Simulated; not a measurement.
# SrTiO3: Al on a Ti site, part 2 of 4

What does Al on a Ti site do to the electrons of SrTiO3? The defect is relaxed in a supercell and its densities are compared with the perfect crystal's.

DFT PBE, scalar-relativistic, plane waves, PAW.

## 3. Relaxing the defect cell

Atoms within 3.2 Å of the site are nudged at random by about 0.03 Å and given small starting moments, so that symmetry and spin can break.

input.yaml reads:

```yaml
crystal:
  lattice:
    - [5.511, -5.511, 0.0]
    - [5.511, 5.511, 0.0]
    - [0.0, 0.0, 7.796]
  atoms:
    - { symbol: Sr, position: [0.25, 0.25, 0.75] }
    - { symbol: Sr, position: [0.25, 0.75, 0.25] }
    - { symbol: Sr, position: [0.75, 0.25, 0.25] }
    - { symbol: Sr, position: [0.75, 0.75, 0.75] }
    - { symbol: Sr, position: [0.75, 0.25, 0.75] }
    - { symbol: Sr, position: [0.75, 0.75, 0.25] }
    - { symbol: Sr, position: [0.25, 0.25, 0.25] }
    - { symbol: Sr, position: [0.25, 0.75, 0.75] }
    - { symbol: Al, position: [0.0017575961, -0.0009661586, -0.0034834549], spin: 0.5 }
    - { symbol: Ti, position: [0.0, 0.5, 0.5] }
    - { symbol: Ti, position: [0.5, 0.0, 0.5] }
    - { symbol: Ti, position: [0.5, 0.5, 0.0] }
    - { symbol: Ti, position: [0.5, 0.0, 0.0] }
    - { symbol: Ti, position: [0.5, 0.5, 0.5] }
    - { symbol: Ti, position: [0.0, 0.0, 0.5] }
    - { symbol: Ti, position: [0.0, 0.5, 0.0] }
    - { symbol: O, position: [-0.0049984461, -0.0022380377, 0.2570397063], spin: 0.5 }
    - { symbol: O, position: [0.0, 0.5, 0.75] }
    - { symbol: O, position: [0.5, 0.0, 0.75] }
    - { symbol: O, position: [0.5, 0.5, 0.25] }
    - { symbol: O, position: [0.5, 0.0, 0.25] }
    - { symbol: O, position: [0.5, 0.5, 0.75] }
    - { symbol: O, position: [0.0082874037, 0.0018403164, 0.7472274916], spin: 0.5 }
    - { symbol: O, position: [0.0, 0.5, 0.25] }
    - { symbol: O, position: [0.75, 0.4951, 0.0] }
    - { symbol: O, position: [0.75, 0.9951, 0.5] }
    - { symbol: O, position: [0.25, 0.4951, 0.5] }
    - { symbol: O, position: [0.2493540412, 0.9919276802, -0.0058981268], spin: 0.5 }
    - { symbol: O, position: [0.0013937261, 0.2438014929, -0.003896843], spin: 0.5 }
    - { symbol: O, position: [0.0049, 0.75, 0.5] }
    - { symbol: O, position: [0.5049, 0.25, 0.5] }
    - { symbol: O, position: [0.5049, 0.75, 0.0] }
    - { symbol: O, position: [0.7505735045, -0.0018389236, -0.0064669593], spin: 0.5 }
    - { symbol: O, position: [0.75, 0.5049, 0.5] }
    - { symbol: O, position: [0.25, 0.0049, 0.5] }
    - { symbol: O, position: [0.25, 0.5049, 0.0] }
    - { symbol: O, position: [0.4951, 0.25, 0.0] }
    - { symbol: O, position: [0.4951, 0.75, 0.5] }
    - { symbol: O, position: [0.9951, 0.25, 0.5] }
    - { symbol: O, position: [0.9978848858, 0.750556398, -0.0042277821], spin: 0.5 }
magnetization:
  spin_polarized: true
basis:
  ecutwfc: 420
  fft_grid_basis: typed
kpoints:
  mp_grid: { grid: [2, 2, 2] }
hamiltonian:
  xc: pbe
  pseudopotentials: { kind: paw }
scf:
  occupations: { method: gaussian, width: 0.05 }
output:
  forces: true
  stress: false
  eigenvalues: false
  bader: false
  write_density: false
  volumetric_format: npy
  populations: true
relax:
  adjacent_minimum: "off"
  max_steps: 30
  f_tol: 0.05
```

On the command line:

```sh
$ dft run input.yaml --threads 4 --pin off --max-ram 10240MiB --backend cpu --events-out ev --progress --plain --runs-dir out
```

Output:

```text
settings of this run that can trade accuracy for cost: output.eigenvalues: false. Do not mix this run's numbers with those of runs without the same settings; the input reference describes each key
Warning: RAYON_NUM_THREADS=4 ignored (pool sized by the plan → 4); use --threads N
Engine: dft, aarch64-unknown-linux-gnu
Pseudopotentials: kind: paw
Pseudopotential: Sr, paw, valence charge 10, recommended cutoff 420 eV (normal), Sr.paw
Pseudopotential: Al, paw, valence charge 3, recommended cutoff 420 eV (normal), Al.paw
Pseudopotential: Ti, paw, valence charge 12, recommended cutoff 420 eV (normal), Ti.paw
Pseudopotential: O, paw, valence charge 6, recommended cutoff 420 eV (normal), O.paw
Functional definition: PBE
  parameter kappa = 0.804
  parameter beta = 0.06672455060314922
  exchange = pbe_x(kappa = kappa, mu = beta*pi^2/3)
  correlation = pbe_c(beta = beta)
Crystal: 40 atoms, lattice volume = 473.547 Å³
Basis set: ecut = 420 eV, 9171 PW (Γ), exchange–correlation on 108×108×108 points (8 copies of the dense FFT grid, shifted against one another)
Bands: 198, of which v1, the nominal top of the filled ones, is band 156 counted from 1 (155 counted from 0)
Symmetry: 1 space group operations
Space group: P1 (ITA 1), of the structure as read, at distance tolerance 7.8e-5 Å
Magnetic group: BNS 1.1 (UNI 1), of the structure as read, at distance tolerance 7.8e-5 Å
k-points: 8
Non-local potential: Sr, projectors of the file, l = 0: 3, l = 1: 2, l = 2: 2
Non-local potential: Al, projectors of the file, l = 0: 2, l = 1: 2, l = 2: 1
Non-local potential: Ti, projectors of the file, l = 0: 3, l = 1: 2, l = 2: 3, l = 3: 1
Non-local potential: O, projectors of the file, l = 0: 2, l = 1: 2, l = 2: 1
PAW form: soft (Blöchl's): semilocal exchange-correlation on the pseudo side does not see the compensation charge
PAW one-centre angular grid: Sr, 110 points (default); XC on 64 Gauss nodes
PAW one-centre angular grid: Al, 110 points (default); XC on 64 Gauss nodes
PAW one-centre angular grid: Ti, 590 points (default); XC on 64 Gauss nodes
PAW one-centre angular grid: O, 110 points (default); XC on 64 Gauss nodes
Initial density: superposition of atomic densities (chi_scale 0.1, normalization cell, long waves kept (reshape's long-wave potential 0.12 eV rms))
Starting moments: Σ|m| = 3.5 μB on 7 of 40 sites
Initial wavefunctions: pseudopotential atomic-orbital guess
Functional: x = pbe(κ = 0.804, μ = 0.2195149727645171), c = pbe(β = 0.06672455060314922)
SCF iter   1: F=—  HF=-60066.465733 eV  |F-HF|=—  |Δ(HF+E_count)|=         —  Δρ=3.56e-2 (↑3.56e-2 ↓2.74e-2)  dr2=2.60e1  dr2_m=3.46e-1  M=1.000 μB ∫|m|=1.830 μB  β_m=0.30  ethr=3.10e-3  ⟨swp⟩=7.2  Hψ=15372  notcnv=0  defer=87
Mixer restart at iter 1: flushing history
preconditioner: auto → Kerker (q_TF=auto, 2.544 Å⁻¹)  [metal: Δε(μ)=0.014 eV  Ē_g=12.877 eV  σ=0.050 eV  W_gap=0.15  n_scr=122 (ndim 8)  ℏωp=26.4 eV  f_vac=0.000  D(μ)=10.13/eV (n_scr^D=56)]
spin=Collinear: Kerker preconditioning applied to the charge; magnetization (m = ρ↑ − ρ↓) channel mixes plain (no charge-response kernel on spin).
SCF iter   2: F=—  HF=-60063.980193 eV  |F-HF|=—  |Δ(HF+E_count)|=    2.49e0  Δρ=2.23e-2 (↑2.23e-2 ↓1.93e-2)  dr2=1.15e1  dr2_m=2.49e-1  M=1.000 μB ∫|m|=1.555 μB  β_m=0.51  ethr=3.10e-3  ⟨swp⟩=2.1  Hψ=4375  notcnv=0  defer=541
SCF iter   3: F=—  HF=-60069.412269 eV  |F-HF|=—  |Δ(HF+E_count)|=    5.43e0  Δρ=1.18e-2 (↑9.29e-3 ↓1.18e-2)  dr2=2.27e0  dr2_m=1.34e-1  M=0.507 μB ∫|m|=0.919 μB  β_m=0.70  ethr=3.10e-3  ⟨swp⟩=2.0  Hψ=4562  notcnv=0  defer=541
SCF iter   4: F=—  HF=-60070.728207 eV  |F-HF|=—  |Δ(HF+E_count)|=    1.32e0  Δρ=4.11e-3 (↑4.11e-3 ↓3.84e-3)  dr2=2.43e-1  dr2_m=2.44e-3  M=0.437 μB ∫|m|=0.610 μB  β_m=0.76  ethr=7.29e-4  ⟨swp⟩=3.1  Hψ=5884  notcnv=0  defer=522
SCF iter   5: F=—  HF=-60070.783971 eV  |F-HF|=—  |Δ(HF+E_count)|=         —  Δρ=2.74e-3 (↑2.74e-3 ↓2.48e-3)  dr2=1.39e-1  dr2_m=7.44e-4  M=0.428 μB ∫|m|=0.566 μB  β_m=0.76  ethr=7.81e-5  ⟨swp⟩=2.2  Hψ=5446  notcnv=0  defer=522
Mixer restart at iter 5: flushing history
SCF iter   6: F=—  HF=-60070.790363 eV  |F-HF|=—  |Δ(HF+E_count)|=   6.39e-3  Δρ=2.63e-3 (↑2.63e-3 ↓2.24e-3)  dr2=1.11e-1  dr2_m=8.06e-4  M=0.423 μB ∫|m|=0.550 μB  β_m=0.62  ethr=4.45e-5  ⟨swp⟩=2.1  Hψ=5693  notcnv=0  defer=522
SCF iter   7: F=—  HF=-60070.776359 eV  |F-HF|=—  |Δ(HF+E_count)|=   1.40e-2  Δρ=7.05e-4 (↑7.05e-4 ↓6.71e-4)  dr2=1.99e-2  dr2_m=4.44e-5  M=0.440 μB ∫|m|=0.564 μB  β_m=0.81  ethr=3.56e-5  ⟨swp⟩=2.0  Hψ=4568  notcnv=0  defer=522
SCF iter   8: F=—  HF=-60070.769283 eV  |F-HF|=—  |Δ(HF+E_count)|=   7.08e-3  Δρ=6.02e-4 (↑6.02e-4 ↓5.18e-4)  dr2=9.47e-3  dr2_m=4.35e-5  M=0.443 μB ∫|m|=0.563 μB  β_m=0.67  ethr=6.40e-6  ⟨swp⟩=2.0  Hψ=4697  notcnv=0  defer=525
SCF iter   9: F=—  HF=-60070.767671 eV  |F-HF|=—  |Δ(HF+E_count)|=   1.61e-3  Δρ=2.09e-4 (↑2.09e-4 ↓1.82e-4)  dr2=2.31e-3  dr2_m=4.37e-6  M=0.443 μB ∫|m|=0.562 μB  β_m=0.73  ethr=3.05e-6  ⟨swp⟩=2.1  Hψ=4576  notcnv=0  defer=522
SCF iter  10: F=—  HF=-60070.767689 eV  |F-HF|=—  |Δ(HF+E_count)|=   1.80e-5  Δρ=1.25e-4 (↑1.25e-4 ↓1.13e-4)  dr2=7.27e-4  dr2_m=1.47e-6  M=0.440 μB ∫|m|=0.560 μB  β_m=0.67  ethr=7.44e-7  ⟨swp⟩=2.0  Hψ=4175  notcnv=0  defer=524
SCF iter  11: F=—  HF=-60070.767574 eV  |F-HF|=—  |Δ(HF+E_count)|=   1.15e-4  Δρ=5.90e-5 (↑5.90e-5 ↓5.65e-5)  dr2=1.15e-4  dr2_m=3.78e-7  M=0.439 μB ∫|m|=0.559 μB  β_m=0.74  ethr=2.34e-7  ⟨swp⟩=2.5  Hψ=5092  notcnv=0  defer=524
SCF iter  12: F=—  HF=-60070.767579 eV  |F-HF|=—  |Δ(HF+E_count)|=   4.50e-6  Δρ=4.71e-5 (↑4.71e-5 ↓3.76e-5)  dr2=5.72e-5  dr2_m=3.39e-7  M=0.439 μB ∫|m|=0.559 μB  β_m=0.70  ethr=2.01e-8  ⟨swp⟩=2.1  Hψ=9821  notcnv=0
SCF iter  13: F=-60070.767562 eV  HF=-60070.767573 eV  |F-HF|=1.12e-5  |Δ(HF+E_count)|=   5.37e-6  Δρ=2.60e-5 (↑2.60e-5 ↓1.91e-5)  dr2=1.38e-5  dr2_m=1.27e-7  M=0.439 μB ∫|m|=0.559 μB  ethr=1.84e-8  ⟨swp⟩=3.0  Hψ=7436  notcnv=0
SCF 1 converged in 13 iterations: F = -60070.767562 eV  dr2 = 1.38e-5
relax step   1: F+E_penalty+E_count = -60070.76756226 eV  Δ(F+E_penalty+E_count) = +0.000e0 eV  max|allowed force component| = 1.533e0 eV/Å  Δτ_max = 0.0000 Å  (13 SCF iters, dr2 threshold 6.25e-5 eV, accepted)
[... 41 lines left out ...]
relax step   2: F+E_penalty+E_count = -60070.83538494 eV  Δ(F+E_penalty+E_count) = -6.782e-2 eV  max|allowed force component| = 6.478e-1 eV/Å  Δτ_max = 0.0854 Å  (23 SCF iters, dr2 threshold 1.00e-4 eV, accepted)
[... 50 lines left out ...]
relax step   5: F+E_penalty+E_count = -60070.92672680 eV  Δ(F+E_penalty+E_count) = -3.690e-7 eV  max|allowed force component| = 2.020e-2 eV/Å  Δτ_max = 0.0000 Å  (6 SCF iters, accepted)
[... 67 lines left out ...]
relax step  10: F+E_penalty+E_count = -60070.93088537 eV  Δ(F+E_penalty+E_count) = -2.778e-4 eV  max|allowed force component| = 7.080e-2 eV/Å  Δτ_max = 0.0397 Å  (11 SCF iters, accepted)
[... 76 lines left out ...]
relax step  15: F+E_penalty+E_count = -60070.93212437 eV  Δ(F+E_penalty+E_count) = -4.255e-4 eV  max|allowed force component| = 3.154e-2 eV/Å  Δτ_max = 0.0289 Å  (11 SCF iters, accepted)
[... 79 lines left out ...]
relax step  20: F+E_penalty+E_count = -60070.94339126 eV  Δ(F+E_penalty+E_count) = -5.984e-4 eV  max|allowed force component| = 6.402e-2 eV/Å  Δτ_max = 0.0150 Å  (7 SCF iters, dr2 threshold 1.03e-5 eV, accepted)
[... 16 lines left out ...]
relax step  21: F+E_penalty+E_count = -60070.94865319 eV  Δ(F+E_penalty+E_count) = -5.262e-3 eV  max|allowed force component| = 1.631e-2 eV/Å  Δτ_max = 0.0355 Å  (12 SCF iters, accepted)
SCF converged after 12 iterations
Magnetization: 0.4733 μB (155.7367 up, 155.2633 down)
Absolute magnetization: 0.6004 μB (∫|ρ↑−ρ↓|, with the PAW one-centre terms)
Spin contamination: 0.0046 ħ² per cell (⟨S²⟩ above its minimum at these occupations)
Per-site moments (μB) at R_I (Å): [(-0.00046154853481406624, 1.0732937345165667), (-0.00047718148750010715, 1.0869190642550384), (-0.0004562549118752626, 1.0823174387816483), (-0.00043005524697568994, 1.0836152197035174), (-0.00043624483245476443, 1.079671131835198), (-0.0004445519307435162, 1.0686137627941132), (-0.0004749843158802142, 1.076856399409983), (-0.00045515546108102, 1.0829774827781637), (-0.0009192810671115519, 0.7945121506698589), (-0.0022717979415038934, 0.7724226557967984), (-0.0029855322723774404, 0.7808789974229794), (-0.0027001848225375975, 0.7763417378890628), (-0.006029286976569768, 0.7892489747066231), (-0.0001940617379484728, 0.776003973128963), (-0.005582928551188036, 0.7876618425777296), (-0.0052809527113960655, 0.7876824444557917), (0.04413297628733744, 0.7954480374605273), (0.015429098330740323, 0.7911812576853943), (0.020408951255465883, 0.7897950913402303), (0.0002537028817223604, 0.7763417378890628), (0.019944008210872027, 0.7892489747066231), (0.00021971423676927238, 0.7790242076939534), (0.04020993150428043, 0.7994899688443355), (0.01534790361723181, 0.7909525118893117), (0.018458169082801058, 0.7877647595646715), (0.02011632384098449, 0.78664388593144), (0.00015875613568699633, 0.7724226557967984), (0.047839185377315865, 0.7945121506698589), (0.04028874239854181, 0.7955110011520462), (0.015311087575618285, 0.7932113969465732), (0.0002037672507966298, 0.7808789974229794), (0.01817342582174882, 0.7924847475239477), (0.0436871700309066, 0.8000756375621606), (4.12691806634385e-5, 0.776003973128963), (0.02032118222848242, 0.7876618425777296), (0.018186624946226426, 0.7876824444557917), (0.018211239299304932, 0.7936369263083464), (0.00016152002484476282, 0.7846576608747736), (0.01517854777420034, 0.7939577596391544), (0.03866380186911621, 0.798985169522206)]
Free energy (F): -60070.948653 eV
Harris-Foulkes:  -60070.948653 eV  (|F-HF|=1.52e-9)
Internal energy: -60070.935581 eV  (E = F + TS)
E sigma→0 (E₀):  -60070.942117 eV
Entropy (-TS):   -0.013073 eV (-0.327 meV/atom)
Fermi energy:    9.732277 eV
--- Per-component energies (eV) ---
  E_band       = -1478.050075
  E_kinetic    = 8142.375744
  E_local      = -18374.579258  (includes V_loc(G=0)·N_el)
  E_nonlocal   = 2792.446903
  E_hartree    = 6399.913333
  E_xc         = -3914.870056
  E_vxc        = -4486.233050  (∫ρ·V_xc dr)
  E_paw        = -33132.456041  (= ΣΔE_a)
  E_vpaw       = -2351.946260  (= ΣTr[D̂ρ^β])
  E_aug_tail   = 0.059766  (compensation charges beyond the density's cutoff)
  E_ewald      = -21983.825971
  E_smearing   = -0.013073  (= −TS)
  E_closure    = -0.000000  (closes the sum)
  Σ components = -60070.948653   (vs F -60070.948653, Δ=0.00e0)
--- Forces (eV/Å), atoms counted from 1 ---
  atom   1  Sr    -0.00016589    -0.00479079     0.00271775
  atom   2  Sr    -0.00005290     0.00297869     0.00497641
  atom   3  Sr    -0.00345818    -0.00264872     0.00110643
  atom   4  Sr     0.00535534     0.00320074     0.00471500
  atom   5  Sr    -0.00500802    -0.00066725     0.00172958
  atom   6  Sr     0.00348627     0.00363657    -0.00386262
  atom   7  Sr    -0.00386594    -0.00245534    -0.00001865
  atom   8  Sr     0.00195688    -0.00124808    -0.00235945
  atom   9  Al     0.00167350     0.00133600    -0.00244954
  atom  10  Ti    -0.01392098     0.01304202     0.00337050
  atom  11  Ti    -0.01631234    -0.01232129    -0.00212238
  atom  12  Ti    -0.00099636     0.00437634    -0.01014329
  atom  13  Ti     0.00145422    -0.01080517    -0.00240646
  atom  14  Ti     0.00849224     0.00795801    -0.00905229
  atom  15  Ti    -0.00521361     0.00235086    -0.00013550
  atom  16  Ti    -0.00036721     0.01043332    -0.00840803
  atom  17  O      0.00013607     0.00011358    -0.00282830
  atom  18  O      0.00622910    -0.00566513    -0.00236996
  atom  19  O      0.00308809     0.00590964     0.00449392
  atom  20  O      0.00693882    -0.00237895    -0.00302570
  atom  21  O      0.00313636     0.00041354    -0.00426678
  atom  22  O     -0.00009556    -0.00096787    -0.00436332
  atom  23  O      0.00102937     0.00038455    -0.00188763
  atom  24  O      0.00597298    -0.00394026    -0.00287572
  atom  25  O     -0.00274971     0.00073006     0.00477800
  atom  26  O      0.00300213     0.00033632     0.00072880
  atom  27  O     -0.00290785     0.00838100    -0.00303422
  atom  28  O     -0.00151452     0.00024555     0.00175084
  atom  29  O      0.00411071     0.00240261    -0.00010061
  atom  30  O      0.00148271    -0.01082971     0.00171332
  atom  31  O      0.00787139    -0.00827634     0.00174112
  atom  32  O     -0.00517624    -0.00589746     0.00085397
  atom  33  O      0.00185292    -0.00143398     0.00176510
  atom  34  O     -0.00717346     0.00381254     0.00765657
  atom  35  O     -0.00008808     0.00093356     0.00048507
  atom  36  O      0.00057398    -0.00095644     0.00887721
  atom  37  O      0.00401829     0.00452918     0.00362288
  atom  38  O     -0.00126846    -0.00615116     0.00628266
  atom  39  O      0.00183450     0.00550012     0.00207295
  atom  40  O     -0.00338680    -0.00158963     0.00027702
  max |Σ_I F_I| component: 2.62e-5 eV/Å
--- Relaxed structure (21 steps of the walk, 21 accepted, 0 SCFs on fresh bases) ---
  F+E_penalty+E_count = -60070.94865319 eV   max|allowed force component| = 1.631e-2 eV/Å
  atoms:
    - { symbol: Sr, position: [0.25063269644209174, 0.24685260255465177, 0.7546575652598279] }
    - { symbol: Sr, position: [0.2498763099949095, 0.7552236805381736, 0.24810973784017373] }
    - { symbol: Sr, position: [0.7549132777744145, 0.24948990016270173, 0.24960541843589185] }
    - { symbol: Sr, position: [0.7544694975601023, 0.7528171217796509, 0.754279075457591] }
    - { symbol: Sr, position: [0.7535858347968335, 0.24821804708810957, 0.7553332698098633] }
    - { symbol: Sr, position: [0.7563600944187865, 0.7549259269943989, 0.2483115738389684] }
    - { symbol: Sr, position: [0.24954893479972826, 0.24804405963344936, 0.24977092871206244] }
    - { symbol: Sr, position: [0.2508823786010468, 0.7537002654726115, 0.7526117011103456] }
    - { symbol: Al, position: [0.0006191805293954751, -5.378516435032961e-5, -8.03135688444975e-5] }
    - { symbol: Ti, position: [0.007170581922724462, 0.501413844974175, 0.5036562980173245] }
    - { symbol: Ti, position: [0.5045357051173225, 0.0042276041527960495, 0.5025793966596845] }
    - { symbol: Ti, position: [0.5032601516529382, 0.5019903342867784, 0.0063654546310233815] }
    - { symbol: Ti, position: [0.501022375424852, 0.001976372493171563, 0.002856901227601026] }
    - { symbol: Ti, position: [0.5074084366308734, 0.5051395760037259, 0.5046822435840596] }
    - { symbol: Ti, position: [0.0036046375535378748, 0.002478313959556322, 0.5008316400854098] }
    - { symbol: Ti, position: [0.004782635153984083, 0.4999380548759134, 0.002352077546134697] }
    - { symbol: O, position: [-0.0038410998678675267, -0.000668585566217194, 0.24723107336932673] }
    - { symbol: O, position: [-0.023510840358258733, 0.4992952772826243, 0.7477531694357551] }
    - { symbol: O, position: [0.49556613132310706, -0.004325755146583066, 0.7478611478263956] }
    - { symbol: O, position: [0.4752954479245831, 0.49547208667833353, 0.24606373300368725] }
    - { symbol: O, position: [0.5029531268491898, -0.0016284852674461892, 0.24824753503643088] }
    - { symbol: O, position: [0.5175858735247552, 0.49927939217714795, 0.7466427618498477] }
    - { symbol: O, position: [0.0027110941214004303, -0.0007330066613935413, 0.7513201872633569] }
    - { symbol: O, position: [0.016781386837357, 0.49853304467724446, 0.2480097989513519] }
    - { symbol: O, position: [0.7480233715739123, 0.4966344007464071, 0.01656899548956151] }
    - { symbol: O, position: [0.7481995705741324, 0.9818876549085416, 0.5025837645043433] }
    - { symbol: O, position: [0.24621484147345352, 0.481404429278947, 0.5171964002355101] }
    - { symbol: O, position: [0.2477249316699805, 0.9970818923360683, 0.002239996239180894] }
    - { symbol: O, position: [0.0017373616913862328, 0.2473843849691163, -0.0013475188662988996] }
    - { symbol: O, position: [0.0114306780266622, 0.7480612630135128, 0.49897472728185144] }
    - { symbol: O, position: [0.5119584092349645, 0.24695003365608093, 0.4973304880704084] }
    - { symbol: O, position: [0.5014557266688526, 0.7483469638299507, -0.0019206718221201084] }
    - { symbol: O, position: [0.7517963717436531, 0.0014724125849892578, -0.004328668175072778] }
    - { symbol: O, position: [0.7468734495589087, 0.5122891911692498, 0.4752307208264692] }
    - { symbol: O, position: [0.24834891223851424, 0.012246835729847597, 0.4952635682135297] }
    - { symbol: O, position: [0.2483648059122587, 0.5016457505354054, -0.023987084140663046] }
    - { symbol: O, position: [0.49659919519560797, 0.24866591385417663, -0.005207027345155871] }
    - { symbol: O, position: [0.48054877202444135, 0.7475352042271645, 0.4950876093056325] }
    - { symbol: O, position: [0.9813655548596265, 0.24842599672751137, 0.4986412060305401] }
    - { symbol: O, position: [0.9973969101258369, 0.7514445520538073, -0.0010848494309864034] }
--- Löwdin populations: 40 sites ---
  site symbol       q [e]    m [muB]
     0     Sr      8.2509    -0.0007
     1     Sr      8.2512    -0.0007
     2     Sr      8.2514    -0.0007
     3     Sr      8.2507    -0.0007
     4     Sr      8.2509    -0.0007
     5     Sr      8.2504    -0.0007
     6     Sr      8.2515    -0.0007
     7     Sr      8.2513    -0.0007
     8     Al      2.0792    -0.0054
     9     Ti     10.8053    -0.0048
    10     Ti     10.8081    -0.0062
    11     Ti     10.8068    -0.0057
    12     Ti     10.8038    -0.0124
    13     Ti     10.8024    -0.0004
    14     Ti     10.8018    -0.0115
    15     Ti     10.8000    -0.0109
    16      O      6.8978     0.0517
    17      O      6.8591     0.0179
    18      O      6.8557     0.0237
    19      O      6.8560     0.0003
    20      O      6.8507     0.0232
    21      O      6.8587     0.0003
    22      O      6.8839     0.0467
    23      O      6.8550     0.0179
    24      O      6.8567     0.0215
    25      O      6.8545     0.0234
    26      O      6.8534     0.0002
    27      O      6.8960     0.0560
    28      O      6.8907     0.0471
    29      O      6.8547     0.0178
    30      O      6.8546     0.0003
    31      O      6.8517     0.0211
    32      O      6.8874     0.0507
    33      O      6.8616     0.0001
    34      O      6.8561     0.0237
    35      O      6.8556     0.0212
    36      O      6.8543     0.0211
    37      O      6.8625     0.0002
    38      O      6.8566     0.0176
    39      O      6.8884     0.0450
  spilling = 0.008143 (of n_electrons = 311.000000)
settings of this run that can trade accuracy for cost: output.eigenvalues: false. Do not mix this run's numbers with those of runs without the same settings; the input reference describes each key
```

It took 18 min on 4 threads of Arm Neoverse V1, shared host; peak memory 2.8 GiB.

```
step  energy from step 1 (eV)  largest force component (eV/Å)
   1                    0.000                           1.533
   2                   -0.068                           0.648
   3                   -0.135                           0.389
   4                   -0.159                           0.020
   5                   -0.159                           0.020
   6                   -0.159                           0.020
   7                   -0.161                           0.119
   8                   -0.163                           0.008
   9                   -0.163                           0.008
  10                   -0.163                           0.071
  11                   -0.164                           0.038
  12                   -0.164                           0.038
  13                   -0.164                           0.022
  14                   -0.164                           0.022
  15                   -0.165                           0.032
  16                   -0.165                           0.035
  17                   -0.166                           0.035
  18                   -0.166                           0.050
  19                   -0.175                           0.102
  20                   -0.176                           0.064
  21                   -0.181                           0.016
```

[end of part 2 of 4]
